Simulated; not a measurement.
# SiAs (quartet): one geometry, many settings, part 2 of 2

Gaussian basis; the settings change from run to run. Earlier steps stand in the parts before.

### Step 6. CCSD(T) on ROHF/cc-pVDZ

File in.yaml:

```yaml
crystal:
  periodic: [false, false, false]
  atoms:
    - {symbol: Si, position_ang: [0.000000, 0.000000, 0.000000]}
    - {symbol: As, position_ang: [0.000000, 0.000000, 2.453600]}
basis:
  gaussian: {orbitals: cc-pVDZ, point_charges: [{charge: 0.50, position_ang: [3.396, 0.917, -0.974]}]}
magnetization: {spin_polarized: false, initial_magnetization: 3}
correlation: {method: ccsd_t, electrons: outside_noble_gas}
```

On the command line:

```bash
dft run in.yaml --threads 1 --pin off --events-out ev --progress --plain --max-ram 2393MiB
```

The program printed:

```text
Functional definition: HF
  name "HF"
  cite "Fock, Z. Phys. 61, 126 (1930) doi:10.1007/BF01340294"
  parent pbe
  exchange = exact_x
  correlation = 0
514 factors; integrals over basis functions are off by at most 1.2e-3 eV
mean field evaluation 1: about -68654.5838 eV, gradient 6.1e0 eV
mean field evaluation 2: about -68654.5854 eV, gradient 6.1e0 eV
mean field evaluation 4: about -68655.0396 eV, gradient 9.6e-1 eV
mean field evaluation 8: about -68655.0623 eV, gradient 2.1e-3 eV
mean field evaluation 16: about -68655.0593 eV, gradient 1.6e-1 eV
mean field evaluation 32: about -68654.3953 eV, gradient 6.5e0 eV
mean field evaluation 64: about -68654.5814 eV, gradient 1.3e0 eV
mean field evaluation 96: about -68653.8841 eV, gradient 3.5e0 eV
mean field evaluation 128: about -68653.6807 eV, gradient 8.7e-4 eV
mean field evaluation 160: about -68650.5236 eV, gradient 1.2e1 eV
mean field evaluation 192: about -68650.7387 eV, gradient 2.0e0 eV
mean field evaluation 224: about -68654.8712 eV, gradient 1.8e-3 eV
mean field evaluation 256: about -68654.0079 eV, gradient 8.3e-3 eV
mean field evaluation 288: about -68653.6807 eV, gradient 1.8e-3 eV
mean field evaluation 320: about -68651.4209 eV, gradient 1.9e-1 eV
mean field evaluation 352: about -68655.0621 eV, gradient 2.3e-1 eV
mean field evaluation 384: about -68654.0938 eV, gradient 1.2e-2 eV
mean field evaluation 416: about -68653.4363 eV, gradient 1.9e-2 eV
mean field evaluation 448: about -68651.4105 eV, gradient 2.9e0 eV
mean field evaluation 480: about -68651.4120 eV, gradient 6.1e-1 eV
mean field -68655.06228589 eV, -2523.0270029337 hartree, gradient 7.3e-6 eV, S^2 3.750000; 16 other end points of the search recorded, 0 dependent functions left out
mean field evaluation 512: about -68655.2695 eV, gradient 3.3e-1 eV
mean field evaluation 544: about -68655.1256 eV, gradient 3.0e-4 eV
mean field evaluation 576: about -68654.4864 eV, gradient 2.0e0 eV
determinant -68655.06228589 eV, -2523.0270029337 hartree, with singles and doubles -68659.46900708 eV, -2523.1889469504 hartree
determinant -68654.87120337 eV, -2523.0199807808 hartree, with singles and doubles -68659.30409661 eV, -2523.1828866027 hartree
determinant -68654.09378010 eV, -2522.9914110025 hartree, with singles and doubles -68658.93787696 eV, -2523.1694282785 hartree
determinant -68654.00790472 eV, -2522.9882551406 hartree, with singles and doubles -68658.88423815 eV, -2523.1674570890 hartree
determinant -68653.68066452 eV, -2522.9762292849 hartree, with singles and doubles -68658.45893165 eV, -2523.1518273633 hartree
determinant -68653.43634856 eV, -2522.9672508391 hartree, with singles and doubles -68658.22042664 eV, -2523.1430624656 hartree
determinant -68655.06228589 eV, -2523.0270029337 hartree, with singles and doubles -68659.46898144 eV, -2523.1889460084 hartree
determinant -68654.87120337 eV, -2523.0199807808 hartree, with singles and doubles -68659.30538745 eV, -2523.1829340402 hartree
determinant -68654.09378010 eV, -2522.9914110025 hartree, with singles and doubles -68658.94978242 eV, -2523.1698657963 hartree
19 core orbitals not correlated: weight in the atoms' cores, before any rotation towards them, 1.000 or more for the frozen orbitals, at most 0.000 for the correlated occupied ones
reference -68655.06228589 eV, -2523.0270029337 hartree; 6, 3 occupied and 20, 23 virtual orbitals, 514 factors
second order -3.40441229 eV of doubles, -0.12282745 eV of singles
cycle   1  -4.40669430 eV  change    1.3e-6 eV  update   2.6e-6
perturbative correction -0.14136724 eV, -0.0051951502 hartree
Total energy: -68659.61034742 eV, -2523.1941411124 hartree
```

Wall time 9.5 s (1 thread of Intel Xeon at 2.80GHz, shared host).

From the report: correlation -4.5481 eV; T1 0.027; largest double amplitude 0.09.

### Step 7. CCSD(T)/cc-pVTZ

File in.yaml:

```yaml
crystal:
  periodic: [false, false, false]
  atoms:
    - {symbol: Si, position_ang: [0.000000, 0.000000, 0.000000]}
    - {symbol: As, position_ang: [0.000000, 0.000000, 2.453600]}
basis:
  gaussian: {orbitals: cc-pVTZ}
magnetization: {spin_polarized: false, initial_magnetization: 3}
hamiltonian: {xc: {name: PBE0}}
correlation: {method: ccsd_t, electrons: outside_noble_gas, diis_vectors: 2}
scf: {omitted_lower_state_checks: [cluster_reference]}
```

Same command.

The program printed:

```text
Functional definition: PBE0
  name "PBE0"
  cite "Adamo & Barone, J. Chem. Phys. 110, 6158 (1999) doi:10.1063/1.478522"
  cite "Perdew, Burke & Ernzerhof, Phys. Rev. Lett. 77, 3865 (1996) doi:10.1103/PhysRevLett.77.3865"
  parent pbe
  parameter a = 0.25
  parameter kappa = 0.804
  parameter beta = 0.06672455060314922
  exchange = (1 - a)*pbe_x(kappa = kappa, mu = beta*pi^2/3) + a*exact_x
  correlation = pbe_c(beta = beta)
these checks for a lower state are left out or cut short: cluster_reference
495 factors; integrals over basis functions are off by at most 8.3e-4 eV
mean field evaluation 1: about -68705.8134 eV, gradient 6.4e0 eV
mean field evaluation 2: about -68705.8275 eV, gradient 6.3e0 eV
mean field evaluation 4: about -68705.9348 eV, gradient 1.8e0 eV
mean field evaluation 8: about -68705.9508 eV, gradient 1.7e-2 eV
mean field evaluation 16: about -68705.9508 eV, gradient 2.3e-6 eV
mean field evaluation 32: about -68705.9508 eV, gradient 5.2e-3 eV
mean field -68705.95078280 eV, -2524.8971207017 hartree, gradient 1.2e-6 eV, S^2 3.750000; 7 other end points of the search recorded, 0 dependent functions left out
19 core orbitals not correlated: weight in the atoms' cores, before any rotation towards them, 1.000 or more for the frozen orbitals, at most 0.000 for the correlated occupied ones
reference -68656.72517843 eV, -2523.0881131075 hartree; 6, 3 occupied and 52, 55 virtual orbitals, 495 factors
second order -4.58556769 eV of doubles, -0.26996795 eV of singles
cycle   1  -5.33905903 eV  change   -4.8e-1 eV  update   6.9e-2
cycle   2  -5.52156292 eV  change   -1.8e-1 eV  update   2.5e-2
cycle   3  -5.56351189 eV  change   -4.2e-2 eV  update   1.1e-2
cycle   4  -5.56985758 eV  change   -6.3e-3 eV  update   4.6e-3
cycle   5  -5.56926252 eV  change    6.0e-4 eV  update   2.4e-3
cycle   6  -5.56915257 eV  change    1.1e-4 eV  update   1.2e-3
cycle   7  -5.56849960 eV  change    6.5e-4 eV  update   5.6e-4
cycle   8  -5.56844296 eV  change    5.7e-5 eV  update   3.1e-4
cycle   9  -5.56834985 eV  change    9.3e-5 eV  update   1.3e-4
cycle  10  -5.56832118 eV  change    2.9e-5 eV  update   7.3e-5
cycle  11  -5.56827958 eV  change    4.2e-5 eV  update   3.2e-5
cycle  12  -5.56827979 eV  change   -2.1e-7 eV  update   1.7e-5
cycle  13  -5.56826875 eV  change    1.1e-5 eV  update   1.2e-5
cycle  14  -5.56826784 eV  change    9.0e-7 eV  update   6.6e-6
perturbative correction -0.26843019 eV, -0.0098646275 hartree
Total energy: -68662.56187646 eV, -2523.3026078040 hartree
Checks for a lower state left out: cluster_reference
```

Wall time 6.5 s (1 thread of Intel Xeon at 2.80GHz, shared host).

From the report: correlation -5.8367 eV; T1 0.025; largest double amplitude 0.07. The orbitals are Kohn-Sham ones, so correlation energy and T1 don't compare with those on Hartree-Fock orbitals.

### Step 8. MP2 on UHF/def2-mTZVP

File in.yaml:

```yaml
crystal:
  periodic: [false, false, false]
  atoms:
    - {symbol: Si, position_ang: [0.000000, 0.000000, 0.000000]}
    - {symbol: As, position_ang: [0.000000, 0.000000, 2.453600]}
basis:
  gaussian: {orbitals: def2-mTZVP, point_charges: [{charge: 0.50, position_ang: [4.384, -0.639, -0.647]}]}
magnetization: {spin_polarized: true, initial_magnetization: 3}
correlation: {method: mp2, electrons: outside_noble_gas}
output: {forces: true}
```

Launched as before.

The program printed:

```text
Functional definition: HF
  name "HF"
  cite "Fock, Z. Phys. 61, 126 (1930) doi:10.1007/BF01340294"
  parent pbe
  exchange = exact_x
  correlation = 0
554 factors; integrals over basis functions are off by at most 7.9e-4 eV
mean field evaluation 1: about -68655.2046 eV, gradient 5.9e0 eV
mean field evaluation 2: about -68655.2051 eV, gradient 5.9e0 eV
mean field evaluation 4: about -68655.7817 eV, gradient 9.9e-1 eV
mean field evaluation 8: about -68655.8439 eV, gradient 1.6e-1 eV
mean field evaluation 16: about -68655.8263 eV, gradient 2.1e-1 eV
mean field evaluation 32: about -68655.8460 eV, gradient 1.1e-1 eV
mean field evaluation 64: about -68655.2765 eV, gradient 1.5e0 eV
mean field evaluation 96: about -68655.8477 eV, gradient 8.5e-3 eV
mean field -68655.84766889 eV, -2523.0558652266 hartree, gradient 3.7e-6 eV, S^2 3.779302; 13 other end points of the search recorded, 0 dependent functions left out
19 core orbitals not correlated: weight in the atoms' cores, before any rotation towards them, 1.000 or more for the frozen orbitals, at most 0.000 for the correlated occupied ones
reference -68655.84766889 eV, -2523.0558652266 hartree; 6, 3 occupied and 33, 36 virtual orbitals, 554 factors
second order -3.22767624 eV of doubles, -0.00000000 eV of singles
the calculation of the forces begins
Total energy: -68659.07534513 eV, -2523.1744801407 hartree
Atom 0 at     0.000000     0.000000     0.000000 Å, force     0.067458    -0.009832    -0.061558 eV/Å
Atom 1 at     0.000000     0.000000     2.453600 Å, force    -0.025011     0.003646     0.069292 eV/Å
Dipole moment:    -0.106786     0.015565     0.020430 e Å
```

Run time: 7.5 s. Hardware: 1 thread of Intel Xeon at 2.80GHz, shared host.

From the report: ⟨S²⟩ of the determinant 3.779 (pure quartet: 3.75).

### Step 9. MP2 on ROHF/6-31G

File in.yaml:

```yaml
crystal:
  periodic: [false, false, false]
  atoms:
    - {symbol: Si, position_ang: [0.000000, 0.000000, 0.000000]}
    - {symbol: As, position_ang: [0.000000, 0.000000, 2.453600]}
basis:
  gaussian: {orbitals: 6-31G}
magnetization: {spin_polarized: false, initial_magnetization: 3}
correlation: {method: mp2, electrons: all}
```

Launched as before.

The program printed:

```text
Functional definition: HF
  name "HF"
  cite "Fock, Z. Phys. 61, 126 (1930) doi:10.1007/BF01340294"
  parent pbe
  exchange = exact_x
  correlation = 0
390 factors; integrals over basis functions are off by at most 4.5e-4 eV
mean field evaluation 1: about -68645.0547 eV, gradient 5.4e0 eV
mean field evaluation 2: about -68645.0742 eV, gradient 5.4e0 eV
mean field evaluation 4: about -68645.4575 eV, gradient 1.1e0 eV
mean field evaluation 8: about -68645.4758 eV, gradient 1.5e-1 eV
mean field evaluation 16: about -68645.4477 eV, gradient 5.2e-1 eV
mean field evaluation 32: about -68645.4762 eV, gradient 3.6e-4 eV
mean field evaluation 64: about -68643.9932 eV, gradient 8.6e0 eV
mean field evaluation 96: about -68645.4691 eV, gradient 9.0e-1 eV
mean field evaluation 128: about -68645.4762 eV, gradient 4.6e-6 eV
mean field -68645.47622199 eV, -2522.6747215830 hartree, gradient 4.5e-6 eV, S^2 3.750000; 12 other end points of the search recorded, 0 dependent functions left out
mean field evaluation 160: about -68645.4602 eV, gradient 7.5e-1 eV
mean field evaluation 192: about -68644.9804 eV, gradient 2.4e-4 eV
mean field evaluation 224: about -68645.5416 eV, gradient 3.8e-1 eV
reference -68645.47622199 eV, -2522.6747215830 hartree; 25, 22 occupied and 17, 20 virtual orbitals, 390 factors
second order -6.99513171 eV of doubles, -0.03863988 eV of singles
Total energy: -68652.50999357 eV, -2522.9332079210 hartree
```

It took 4.5 s on 1 thread of Intel Xeon at 2.80GHz, shared host.

### Step 10. MP2 on UHF/6-31G

File in.yaml:

```yaml
crystal:
  periodic: [false, false, false]
  atoms:
    - {symbol: Si, position_ang: [0.000000, 0.000000, 0.000000]}
    - {symbol: As, position_ang: [0.000000, 0.000000, 2.453600]}
basis:
  gaussian: {orbitals: 6-31G}
magnetization: {spin_polarized: true, initial_magnetization: 3}
correlation: {method: mp2, electrons: outside_noble_gas}
```

The command is unchanged.

The program printed:

```text
Functional definition: HF
  name "HF"
  cite "Fock, Z. Phys. 61, 126 (1930) doi:10.1007/BF01340294"
  parent pbe
  exchange = exact_x
  correlation = 0
390 factors; integrals over basis functions are off by at most 4.5e-4 eV
mean field evaluation 1: about -68645.1743 eV, gradient 4.7e0 eV
mean field evaluation 2: about -68645.1958 eV, gradient 4.8e0 eV
mean field evaluation 4: about -68645.5229 eV, gradient 5.9e-1 eV
mean field evaluation 8: about -68645.5427 eV, gradient 7.6e-2 eV
mean field evaluation 16: about -68645.1743 eV, gradient 4.7e0 eV
mean field evaluation 32: about -68645.5432 eV, gradient 1.0e-2 eV
mean field evaluation 64: about -68644.9561 eV, gradient 1.4e0 eV
mean field evaluation 96: about -68645.5421 eV, gradient 4.1e-2 eV
mean field evaluation 128: about -68644.9795 eV, gradient 9.4e-2 eV
mean field evaluation 160: about -68644.4428 eV, gradient 5.3e0 eV
mean field -68645.54316311 eV, -2522.6771816239 hartree, gradient 9.6e-6 eV, S^2 3.768348; 16 other end points of the search recorded, 0 dependent functions left out
19 core orbitals not correlated: weight in the atoms' cores, before any rotation towards them, 1.000 or more for the frozen orbitals, at most 0.000 for the correlated occupied ones
reference -68645.54316311 eV, -2522.6771816239 hartree; 6, 3 occupied and 17, 20 virtual orbitals, 390 factors
second order -1.39611822 eV of doubles, -0.00000000 eV of singles
Total energy: -68646.93928133 eV, -2522.7284880221 hartree
```

Run time: 3.8 s. Hardware: 1 thread of Intel Xeon at 2.80GHz, shared host.

From the report: ⟨S²⟩ of the determinant 3.768 (pure quartet: 3.75).

### Step 11. All runs side by side

Where basis and cores are those of an earlier UCCSDT(Q)/cc-pVTZ run (-68662.8195 eV), and the records show the same count of frozen orbitals and kind of state, the miss against it is given; a blank cell means that this couldn't be shown.

| level | correlated | functions | energy (eV) | from UCCSDT(Q) (meV) | time |
| --- | --- | --- | --- | --- | --- |
| HF (UHF)/def2-SVPD |  | 62 | -68645.8877 |  | 0.66 s |
| CASSCF(3,4)/def2-SVP |  | 50 | -68645.5606 |  | 2.5 s |
| BCCD on UHF/6-31G | all | 42 | -68652.4974 |  | 2.3 s |
| CCSD(T) on UHF/def2-mTZVP | outside noble gas | 58 | -68660.0019 |  | 20 s |
| CCSD(T) on ROHF/cc-pVDZ (beside a point charge) | outside noble gas | 45 | -68659.6103 |  | 9.5 s |
| CCSD(T)/cc-pVTZ (on PBE0 orbitals) | outside noble gas | 77 | -68662.5619 | 257.7 | 6.5 s |
| MP2 on UHF/def2-mTZVP (beside a point charge) | outside noble gas | 58 | -68659.0753 |  | 7.5 s |
| MP2 on ROHF/6-31G | all | 42 | -68652.5100 |  | 4.5 s |
| MP2 on UHF/6-31G | outside noble gas | 42 | -68646.9393 |  | 3.8 s |

### Step 12. Results

The summary covers parts 1 to 2.

| quantity | value |
| --- | --- |
| runs | 9 |
| quickest | HF (UHF)/def2-SVPD, 0.66 s |
| slowest | CCSD(T) on UHF/def2-mTZVP, 20 s |

**Reading.** Total energies in different bases, with other cores or another treatment of relativity can't be set against each other. «valence» and «outside noble gas» are the program's key words; the logs give how many orbitals each freezes, and for Ga to Kr the 3d shell needn't follow the word's plain sense. CCSD(T) on UHF/def2-mTZVP took 30 times as long as HF (UHF)/def2-SVPD; the jobs differ in more than the method. Cores frozen from Kohn-Sham orbitals shift the total energy.
